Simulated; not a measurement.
# C: B on a C site, part 2 of 3

Aim: put B on a C site into a supercell of C, relax it, and see where its spin, its levels and any extra charge sit.

DFT PBE, scalar-relativistic, plane waves, PAW.

## (4) The neutral defect

input.yaml reads:

```yaml
crystal:
  lattice:
    - [0.0, 5.35011, 5.35011]
    - [5.35011, 0.0, 5.35011]
    - [5.35011, 5.35011, 0.0]
  atoms:
    - { symbol: B, position: [-0.0007016954, -0.0006416627, 0.0018807552], spin: 0.2 }
    - { symbol: C, position: [0.0003479115, 0.00036812, 0.333623672] }
    - { symbol: C, position: [0.0002855304, 0.0003073613, 0.6665949612] }
    - { symbol: C, position: [0.00053399, 0.3329362999, 0.0011008249] }
    - { symbol: C, position: [-0.0001829938, 0.3331917304, 0.3337795757] }
    - { symbol: C, position: [0.0003115471, 0.3328246598, 0.6665487749] }
    - { symbol: C, position: [0.000516847, 0.6654502563, 0.0011042946] }
    - { symbol: C, position: [0.0003606892, 0.6656489165, 0.3336117049] }
    - { symbol: C, position: [3.47744e-05, 0.6665181747, 0.6669675877] }
    - { symbol: C, position: [0.3329243714, 0.0005549728, 0.0011040401] }
    - { symbol: C, position: [0.3331754487, -0.0001613422, 0.333783085] }
    - { symbol: C, position: [0.3327984422, 0.000338572, 0.6665450743] }
    - { symbol: C, position: [0.3332000552, 0.333221583, 0.000367161] }
    - { symbol: C, position: [0.3331939711, 0.333204625, 0.333765056] }
    - { symbol: C, position: [0.3331435267, 0.333160764, 0.6670509158] }
    - { symbol: C, position: [0.332913228, 0.6654733181, 0.001084538] }
    - { symbol: C, position: [0.3331470312, 0.6666726924, 0.3335283037] }
    - { symbol: C, position: [0.3331351701, 0.6666741164, 0.6670581966] }
    - { symbol: C, position: [0.6654065698, 0.0005518925, 0.0011140361] }
    - { symbol: C, position: [0.6656150969, 0.0003847246, 0.3336165019] }
    - { symbol: C, position: [0.6664947337, 6.00279e-05, 0.6669631283] }
    - { symbol: C, position: [0.6654397605, 0.3329393079, 0.0010902343] }
    - { symbol: C, position: [0.6666660734, 0.3331529624, 0.3335258728] }
    - { symbol: C, position: [0.6666541994, 0.3331557, 0.6670559811] }
    - { symbol: C, position: [0.6665030421, 0.6665161949, 0.0004976947] }
    - { symbol: C, position: [0.6666556608, 0.6666680879, 0.3335356354] }
    - { symbol: C, position: [0.6664989867, 0.666519542, 0.6669600594] }
    - { symbol: C, position: [0.0855682023, 0.0855695508, 0.0850026684], spin: 0.2 }
    - { symbol: C, position: [0.08313919, 0.0831463886, 0.4168010746] }
    - { symbol: C, position: [0.085661508, 0.0856360111, 0.7431325626], spin: 0.2 }
    - { symbol: C, position: [0.0829906327, 0.4169680578, 0.0831211997] }
    - { symbol: C, position: [0.0831224993, 0.4169455952, 0.4168149835] }
    - { symbol: C, position: [0.0833355768, 0.4163319086, 0.750366349] }
    - { symbol: C, position: [0.0855023505, 0.7439703033, 0.0850316833], spin: 0.2 }
    - { symbol: C, position: [0.0832655965, 0.7501119381, 0.4165515556] }
    - { symbol: C, position: [0.0833234923, 0.7500158066, 0.750380616] }
    - { symbol: C, position: [0.4169559212, 0.0830001323, 0.0831147304] }
    - { symbol: C, position: [0.4169504057, 0.0831219815, 0.4168168117] }
    - { symbol: C, position: [0.4163267294, 0.0833479609, 0.7503591438] }
    - { symbol: C, position: [0.4169418904, 0.4169563613, 0.0831200388] }
    - { symbol: C, position: [0.4165872468, 0.4165932254, 0.4169658655] }
    - { symbol: C, position: [0.4165920181, 0.4166003777, 0.7502274687] }
    - { symbol: C, position: [0.4162050096, 0.7500799153, 0.0836751957] }
    - { symbol: C, position: [0.4165729243, 0.7498682968, 0.4169793387] }
    - { symbol: C, position: [0.4162969564, 0.7500072418, 0.7503835306] }
    - { symbol: C, position: [0.7439515113, 0.0854973657, 0.0850315931], spin: 0.2 }
    - { symbol: C, position: [0.7501005387, 0.0832817778, 0.4165418307] }
    - { symbol: C, position: [0.7500028641, 0.0833354821, 0.7503745185] }
    - { symbol: C, position: [0.7500651162, 0.416214939, 0.0836701002] }
    - { symbol: C, position: [0.7498609491, 0.416580979, 0.4169672977] }
    - { symbol: C, position: [0.7499962482, 0.416302507, 0.750380267] }
    - { symbol: C, position: [0.7500534665, 0.7500678611, 0.0836745976] }
    - { symbol: C, position: [0.7500791931, 0.7500947852, 0.4165604451] }
    - { symbol: C, position: [0.7498846697, 0.7499005121, 0.7503430635] }
magnetization:
  spin_polarized: true
basis:
  ecutwfc: 420
  fft_grid_basis: typed
kpoints:
  mp_grid: { grid: [2, 2, 2] }
hamiltonian:
  xc: pbe
  pseudopotentials: { kind: paw }
scf:
  occupations: { method: gaussian, width: 0.05 }
output:
  forces: true
  stress: false
  eigenvalues: true
  bader: true
  write_density: true
  volumetric_format: npy
  populations: true
```

Run with:

```sh
$ dft run input.yaml --threads 4 --pin off --max-ram 10240MiB --backend cpu --events-out ev --progress --plain --runs-dir out
```

Log:

```text
Warning: RAYON_NUM_THREADS=4 ignored (pool sized by the plan → 4); use --threads N
[... 9 set-up lines as earlier in the session ...]
Crystal: 54 atoms, lattice volume = 306.280 Å³
Basis set: ecut = 420 eV, 5961 PW (Γ), exchange–correlation on 108×108×108 points (8 copies of the dense FFT grid, shifted against one another)
Bands: 162, of which v1, the nominal top of the filled ones, is band 108 counted from 1 (107 counted from 0)
[... 2 set-up lines as earlier in the session ...]
Magnetic group: BNS 1.1 (UNI 1), of the structure as read, at distance tolerance 6.7e-5 Å
k-points: 8
[... 6 set-up lines as earlier in the session ...]
Starting moments: Σ|m| = 1 μB on 5 of 54 sites
[... 2 set-up lines as earlier in the session ...]
SCF iter   1: F=—  HF=-13462.468722 eV  |F-HF|=—  |Δ(HF+E_count)|=         —  Δρ=7.16e-2 (↑6.97e-2 ↓7.16e-2)  dr2=4.76e1  dr2_m=5.64e-2  M=0.149 μB ∫|m|=0.223 μB  β_m=0.30  ethr=3.10e-3  ⟨swp⟩=5.8  Hψ=11461  notcnv=0  defer=200
preconditioner: auto → Kerker (q_TF=auto, 2.572 Å⁻¹)  [metal: Δε(μ)=0.001 eV  Ē_g=17.148 eV  σ=0.050 eV  W_gap=0.01  n_scr=88 (ndim 8)  ℏωp=31.1 eV  f_vac=0.000  D(μ)=7.48/eV (n_scr^D=58)]
spin=Collinear: Kerker preconditioning applied to the charge; magnetization (m = ρ↑ − ρ↓) channel mixes plain (no charge-response kernel on spin).
SCF iter   2: F=—  HF=-13456.585755 eV  |F-HF|=—  |Δ(HF+E_count)|=    5.88e0  Δρ=5.41e-2 (↑5.29e-2 ↓5.41e-2)  dr2=2.85e1  dr2_m=2.69e-2  M=0.158 μB ∫|m|=0.240 μB  β_m=0.30  ethr=3.10e-3  ⟨swp⟩=2.6  Hψ=4041  notcnv=0  defer=780
SCF iter   3: F=—  HF=-13446.606924 eV  |F-HF|=—  |Δ(HF+E_count)|=    9.98e0  Δρ=9.65e-3 (↑9.65e-3 ↓9.34e-3)  dr2=5.80e-1  dr2_m=1.16e-2  M=0.202 μB ∫|m|=0.233 μB  β_m=0.30  ethr=3.10e-3  ⟨swp⟩=3.0  Hψ=3714  notcnv=0  defer=780
[... 5 lines left out ...]
spin-set hold released at iteration 7 (site moments contracting): the magnetisation degrees of freedom join the quasi-Newton model from the next iteration; the mixer history was flushed
[... 6 lines left out ...]
SCF iter  14: F=—  HF=-13447.408913 eV  |F-HF|=—  |Δ(HF+E_count)|=   1.18e-5  Δρ=1.31e-5 (↑1.31e-5 ↓1.17e-5)  dr2=1.95e-7  dr2_m=4.01e-7  M=0.020 μB ∫|m|=0.021 μB  β_m=0.95  ethr=1.33e-10  ⟨swp⟩=4.0  Hψ=5387  notcnv=0
SCF iter  15: F=—  HF=-13447.408917 eV  |F-HF|=—  |Δ(HF+E_count)|=   3.26e-6  Δρ=2.58e-6 (↑2.58e-6 ↓1.68e-6)  dr2=6.29e-8  dr2_m=5.15e-9  M=0.002 μB ∫|m|=0.002 μB  β_m=0.98  ethr=4.65e-11  ⟨swp⟩=4.9  Hψ=12490  notcnv=0
SCF iter  16: F=-13447.408917 eV  HF=-13447.408917 eV  |F-HF|=5.65e-9  |Δ(HF+E_count)|=   2.95e-8  Δρ=6.32e-7 (↑6.03e-7 ↓6.32e-7)  dr2=8.66e-9  dr2_m=1.99e-10  M=-0.000 μB ∫|m|=0.000 μB  ethr=2.92e-11  ⟨swp⟩=4.1  Hψ=7079  notcnv=0
SCF 1 converged in 16 iterations: F = -13447.408917 eV  dr2 = 8.66e-9
WARN: the starting moments were not kept: the SCF closed with an absolute magnetisation of 1.2e-4 μB, where they sum to 1 μB in size (5 sites). That is at most 0.1 of that sum. Measured as dr2_m measures the in/out step, that magnetisation stands 1.0e-9 eV from none, at or under the dr2_threshold of 1.0e-7 eV: it is no larger than a step whose dr2_m would equal this threshold. The system may hold no moment; this SCF shows only that its start led to no more than that. To try another start: raise the starting moments (crystal.atoms[].spin, magnetization.per_species, magnetization.initial_magnetization, or on a non-collinear deck that types none of these the spinor_matrix: blocks that start its atoms; where the total moment is fixed, keep their sum and leave initial_magnetization as it is; typed ones take the place of any that the run laid by itself, positive ones on a crystal's lanthanoids without a Hubbard term where scf.initial_density.shell_occupations: [] is typed) or, if the notice of its spin-set hold's release reads "site moments contracting" or "site moments show no strong build", lengthen the hold (scf.mixing.spin_hold: { on: { confirm: 4 } }). Each may lead to a state that holds a moment. A second SCF, from the converged charge density, with the starting moments and any scf.initial_density.shell_occupations laid on it anew, would have followed, and was not run: the deck does not ask for one (magnetization.retry_lost_moments is false, the default). To let it run, set magnetization.retry_lost_moments: true and run the deck again, where that key's refused combinations let it; where memory then withholds it, that run's warning says so.
SCF converged after 16 iterations
Magnetization: -0.0001 μB (107.4999 up, 107.5001 down)
Absolute magnetization: 0.0001 μB (∫|ρ↑−ρ↓|, with the PAW one-centre terms)
Spin contamination: 0.0000 ħ² per cell (⟨S²⟩ above its minimum at these occupations)
Per-site moments (μB) at R_I (Å): [(-6.289231212859646e-6, 0.6507301241941595), (-2.4190047410314933e-6, 0.6336948601951898), (-1.841734904810288e-6, 0.6302555036246223), (-4.34292593040946e-7, 0.6304689817965203), (-5.601310750897845e-7, 0.6369711537455397), (-1.743746460059235e-6, 0.6301146803266787), (-4.5387469042237784e-7, 0.6306342050045932), (-2.340354288882936e-6, 0.633583234305532), (-9.764707840545184e-7, 0.6374655534715156), (-4.2784698961172e-7, 0.6304412179517337), (-5.632683087621757e-7, 0.637007599889243), (-1.7240739946059528e-6, 0.6299815132667897), (-2.6745253246823283e-7, 0.6374390196916171), (-5.556735660551127e-7, 0.637039005618535), (-1.7346020504066377e-7, 0.6365936842202025), (-4.0904281427328793e-7, 0.6305785598993829), (-3.509264273979637e-7, 0.6367090014448483), (-1.7425726613753045e-7, 0.6366032162861955), (-4.4266760334014743e-7, 0.63056895055995), (-2.3170713860444358e-6, 0.6335949858920605), (-9.70587225460141e-7, 0.6374895357814693), (-4.0533219368194925e-7, 0.6306576196730779), (-3.483101921289591e-7, 0.6367157830260463), (-1.7486579894909664e-7, 0.6366069484543951), (-7.167733257915684e-7, 0.6374770880477352), (-3.577309134656195e-7, 0.6367292011698703), (-9.657791515973048e-7, 0.6374644125893675), (-4.3361880759743066e-6, 0.6304412179517337), (-2.941586354858771e-6, 0.6338902430827804), (-1.140865058476338e-5, 0.6299815132667897), (-1.3592519818097557e-6, 0.6332233928157581), (-2.8656203362576054e-6, 0.6337791956121489), (-5.405286819006683e-7, 0.6365936842202025), (-4.086913836534678e-6, 0.6305785598993829), (1.0567083171037426e-7, 0.6367813132403601), (-5.104541943781184e-7, 0.6366032162861955), (-1.3441892301116752e-6, 0.6331432588429116), (-2.8382688675443235e-6, 0.6336807875801528), (-5.365284616758244e-7, 0.6366060409107123), (-1.3139682420852331e-6, 0.6332635438133465), (-3.1605567765388336e-7, 0.637039005618535), (-8.473177600043584e-7, 0.6372416859767266), (2.080717109884336e-7, 0.6367090014448483), (-2.98181337041134e-7, 0.637007599889243), (-5.048525705825017e-7, 0.6366250342480838), (-4.0098949247164875e-6, 0.63056895055995), (1.037176721325657e-7, 0.6367552042910365), (-5.065809529425421e-7, 0.636624976688147), (2.0441961613845117e-7, 0.6367157830260463), (-2.9692391868413026e-7, 0.6369711537455397), (-5.021466448293512e-7, 0.6366069484543951), (2.1288885019740993e-7, 0.6367292011698703), (1.134271305295484e-7, 0.6367650035030834), (3.0244856832639145e-7, 0.6374644125893675)]
Free energy (F): -13447.408917 eV
Harris-Foulkes:  -13447.408917 eV  (|F-HF|=5.65e-9)
Internal energy: -13447.398562 eV  (E = F + TS)
E sigma→0 (E₀):  -13447.403739 eV
Entropy (-TS):   -0.010355 eV (-0.192 meV/atom)
Fermi energy:    12.789906 eV
--- Per-component energies (eV) ---
  E_band       = 932.131312
  E_kinetic    = 4945.933302
  E_local      = -3281.247922  (includes V_loc(G=0)·N_el)
  E_nonlocal   = 1426.748260
  E_hartree    = 721.453806
  E_xc         = -2616.110574
  E_vxc        = -3246.121097  (∫ρ·V_xc dr)
  E_paw        = -5337.691330  (= ΣΔE_a)
  E_vpaw       = -356.089344  (= ΣTr[D̂ρ^β])
  E_aug_tail   = 0.000456  (compensation charges beyond the density's cutoff)
  E_ewald      = -9306.484560
  E_smearing   = -0.010355  (= −TS)
  E_closure    = -0.000000  (closes the sum)
  Σ components = -13447.408917   (vs F -13447.408917, Δ=0.00e0)
--- Forces (eV/Å), atoms counted from 1 ---
  atom   1  B     -0.00160345     0.00181920     0.01823015
  atom   2  C     -0.00330622    -0.00120265     0.00537576
  atom   3  C     -0.00287072    -0.00069460     0.00771312
  atom   4  C     -0.00388881    -0.00385546     0.00168787
  atom   5  C     -0.00036775    -0.00118975     0.00580377
  atom   6  C     -0.00241334     0.00221405     0.00117860
  atom   7  C     -0.00126664    -0.00036928     0.00326058
  atom   8  C     -0.00133880     0.00154276     0.00092882
  atom   9  C     -0.00058165     0.00054486    -0.00161509
  atom  10  C     -0.00687009    -0.00539945    -0.00060500
  atom  11  C     -0.00413851    -0.00015308     0.00404872
  atom  12  C     -0.00107658     0.00120510     0.00200871
  atom  13  C     -0.00110274    -0.00051712     0.00334736
  atom  14  C     -0.00026791    -0.00113712     0.00258387
  atom  15  C     -0.00027956     0.00117173    -0.00046490
  atom  16  C     -0.00028174     0.00135291     0.00037209
  atom  17  C      0.00000637    -0.00090308    -0.00038929
  atom  18  C      0.00027854     0.00244458    -0.00036675
  atom  19  C     -0.00797640    -0.00055045     0.00231150
  atom  20  C     -0.00111638    -0.00075150     0.00107045
  atom  21  C     -0.00216558     0.00155889    -0.00182273
  atom  22  C     -0.00164097    -0.00079026     0.00011387
  atom  23  C     -0.00043424    -0.00171500    -0.00016110
  atom  24  C     -0.00052658     0.00108594    -0.00051970
  atom  25  C     -0.00104922    -0.00128144    -0.00187675
  atom  26  C     -0.00095650    -0.00071746     0.00011923
  atom  27  C      0.00041305     0.00154789    -0.00337653
  atom  28  C     -0.00045435    -0.00318272    -0.00989616
  atom  29  C      0.00362668     0.00225756    -0.00651031
  atom  30  C      0.00740880     0.00032528    -0.00556235
  atom  31  C      0.00144758     0.00188990    -0.00214831
  atom  32  C      0.00368003     0.00057510    -0.00030799
  atom  33  C      0.00120955    -0.00051864    -0.00230874
  atom  34  C     -0.00405411     0.00537546    -0.00562181
  atom  35  C     -0.00304129     0.00039865    -0.00174841
  atom  36  C     -0.00030193     0.00070216    -0.00424517
  atom  37  C      0.00664969     0.00239739    -0.00129802
  atom  38  C      0.00276686     0.00080509    -0.00058429
  atom  39  C      0.00282189     0.00003446    -0.00326336
  atom  40  C      0.00135856     0.00176303     0.00007650
  atom  41  C     -0.00030929    -0.00161505     0.00042954
  atom  42  C      0.00119854    -0.00109466     0.00043411
  atom  43  C     -0.00163809     0.00071871    -0.00067171
  atom  44  C     -0.00106436    -0.00043134     0.00125238
  atom  45  C     -0.00072256     0.00056851     0.00020009
  atom  46  C      0.01046713    -0.00184232    -0.00054310
  atom  47  C      0.00142379    -0.00231804    -0.00244239
  atom  48  C      0.00448691     0.00004540    -0.00352029
  atom  49  C      0.00166329    -0.00109140    -0.00043597
  atom  50  C      0.00317444    -0.00024588     0.00106220
  atom  51  C      0.00317478    -0.00043926     0.00091937
  atom  52  C      0.00185849    -0.00015476    -0.00184275
  atom  53  C     -0.00083085    -0.00024425    -0.00024405
  atom  54  C      0.00082736     0.00006656    -0.00014100
  max |Σ_I F_I| component: 5.34e-6 eV/Å
--- Band table (eV; the first three rows and the last of 16) ---
[... 4 lines left out ...]
--- Löwdin populations: 54 sites ---
  site symbol       q [e]    m [muB]
     0      B      3.0332    -0.0000
     1      C      3.9706    -0.0000
     2      C      3.9713    -0.0000
     3      C      3.9728    -0.0000
     4      C      3.9817    -0.0000
     5      C      3.9714    -0.0000
     6      C      3.9728    -0.0000
     7      C      3.9707    -0.0000
     8      C      3.9819    -0.0000
     9      C      3.9728    -0.0000
    10      C      3.9817    -0.0000
    11      C      3.9714    -0.0000
    12      C      3.9822    -0.0000
    13      C      3.9817    -0.0000
    14      C      3.9819    -0.0000
    15      C      3.9728    -0.0000
    16      C      3.9816    -0.0000
    17      C      3.9819    -0.0000
    18      C      3.9727    -0.0000
    19      C      3.9707    -0.0000
    20      C      3.9819    -0.0000
    21      C      3.9728    -0.0000
    22      C      3.9816    -0.0000
    23      C      3.9819    -0.0000
    24      C      3.9824    -0.0000
    25      C      3.9816    -0.0000
    26      C      3.9819    -0.0000
    27      C      4.0664    -0.0000
    28      C      3.9785    -0.0000
    29      C      4.0563    -0.0000
    30      C      3.9795    -0.0000
    31      C      3.9785    -0.0000
    32      C      3.9799    -0.0000
    33      C      4.0668    -0.0000
    34      C      3.9806     0.0000
    35      C      3.9800    -0.0000
    36      C      3.9795    -0.0000
    37      C      3.9785    -0.0000
    38      C      3.9799    -0.0000
    39      C      3.9796    -0.0000
    40      C      3.9823    -0.0000
    41      C      3.9814    -0.0000
    42      C      3.9809     0.0000
    43      C      3.9823    -0.0000
    44      C      3.9800    -0.0000
    45      C      4.0669    -0.0000
    46      C      3.9806     0.0000
    47      C      3.9800    -0.0000
    48      C      3.9809     0.0000
    49      C      3.9823    -0.0000
    50      C      3.9800    -0.0000
    51      C      3.9809     0.0000
    52      C      3.9806     0.0000
    53      C      3.9825     0.0000
  spilling = 0.003498 (of n_electrons = 215.000000)
--- Bader charges: 54 sites ---
  site symbol  charge [e]  shift [e]    m [muB]
     0      B      1.8675     0.0006     0.0000
     1      C      0.0035     0.0007     0.0000
     2      C      0.0024     0.0007     0.0000
     3      C      0.0037     0.0006     0.0000
     4      C     -0.0028     0.0004     0.0000
     5      C      0.0025     0.0007     0.0000
     6      C      0.0037     0.0006     0.0000
     7      C      0.0036     0.0007     0.0000
     8      C     -0.0015     0.0002     0.0000
     9      C      0.0037     0.0006     0.0000
    10      C     -0.0028     0.0004     0.0000
    11      C      0.0025     0.0007     0.0000
    12      C     -0.0036     0.0004     0.0000
    13      C     -0.0029     0.0004     0.0000
    14      C      0.0005     0.0001     0.0000
    15      C      0.0037     0.0006     0.0000
    16      C      0.0008     0.0001     0.0000
    17      C      0.0005     0.0001     0.0000
    18      C      0.0037     0.0006     0.0000
    19      C      0.0036     0.0006     0.0000
    20      C     -0.0015     0.0002     0.0000
    21      C      0.0036     0.0006     0.0000
    22      C      0.0009     0.0001     0.0000
    23      C      0.0005     0.0001     0.0000
    24      C     -0.0015     0.0002     0.0000
    25      C      0.0008     0.0001     0.0000
    26      C     -0.0015     0.0002     0.0000
    27      C     -0.4776     0.0044     0.0000
    28      C     -0.0025     0.0005     0.0000
    29      C     -0.4473     0.0040     0.0000
    30      C     -0.0013     0.0004     0.0000
    31      C     -0.0024     0.0005     0.0000
    32      C      0.0002     0.0003     0.0000
    33      C     -0.4791     0.0044     0.0000
    34      C      0.0002     0.0002     0.0000
    35      C      0.0003     0.0003     0.0000
    36      C     -0.0012     0.0004     0.0000
    37      C     -0.0023     0.0005     0.0000
    38      C      0.0002     0.0003     0.0000
    39      C     -0.0013     0.0004     0.0000
    40      C     -0.0001     0.0002     0.0000
    41      C      0.0000     0.0002     0.0000
    42      C     -0.0002     0.0003     0.0000
    43      C     -0.0001     0.0002     0.0000
    44      C      0.0002     0.0003     0.0000
    45      C     -0.4795     0.0044     0.0000
    46      C      0.0002     0.0002     0.0000
    47      C      0.0003     0.0003     0.0000
    48      C     -0.0001     0.0003     0.0000
    49      C     -0.0001     0.0002     0.0000
    50      C      0.0003     0.0003     0.0000
    51      C     -0.0001     0.0003     0.0000
    52      C      0.0002     0.0002     0.0000
    53      C     -0.0003     0.0002     0.0000
  estimated error of the sums over rays = 5.9e-4 e
```

Wall time 2.4 min (4 threads of AMD EPYC 9R45 (Zen 5), shared host); peak memory 1.7 GiB.

Density of the defect cell less that of the perfect one in a lattice plane of the grid's cell (edges 7.57 and 7.57 Å, at 0.000 of the third edge), which holds B and C.

Values in e/Å³, 12 rows by 12 columns:
```
-0.42 -0.42 -0.01 -0.01 -0.03 -0.02  0.00  0.00 -0.02 -0.03 -0.01 -0.01
-0.01 -0.03 -0.01  0.00  0.00 -0.01  0.00  0.00  0.00 -0.01  0.00  0.00
-0.02 -0.03 -0.03 -0.02 -0.01  0.00  0.00  0.00  0.00  0.00  0.00 -0.01
 0.00  0.04  0.03  0.04  0.00 -0.01  0.00  0.00  0.00  0.00  0.00 -0.01
 0.00 -0.01  0.01  0.01 -0.01  0.00  0.00  0.00 -0.01 -0.01  0.00  0.00
 0.01  0.00  0.00  0.00  0.00  0.01  0.01  0.00  0.00 -0.01  0.00  0.00
 0.02  0.02  0.00  0.01  0.00  0.00  0.02  0.02  0.00  0.00  0.00  0.00
 0.00  0.01  0.00  0.00  0.00  0.00  0.00  0.01  0.00 -0.02 -0.01 -0.02
-0.04  0.03  0.01  0.00 -0.01 -0.01  0.00  0.01  0.03 -0.04 -0.01 -0.01
 0.00 -0.05  0.03  0.01  0.00 -0.01  0.00  0.01  0.03 -0.05  0.00 -0.01
-0.39  0.01 -0.04  0.05  0.02  0.02  0.02  0.02  0.05 -0.04  0.01 -0.39
-1.54 -0.39  0.00 -0.03  0.00  0.01  0.01  0.01  0.00 -0.03  0.00 -0.39
```
Columns run along the first of these edges and rows up along the second, over one cell in 12 and 12 even steps from the bottom left corner. Atoms in the plane (fractional): B at (1.00, 0.00), C at (0.00, 0.33), C at (0.00, 0.67), C at (0.33, 0.00), C at (0.33, 0.33), C at (0.33, 0.67), C at (0.67, 0.00), C at (0.67, 0.33), C at (0.67, 0.67).

(Part 2 of 3 ends here.)
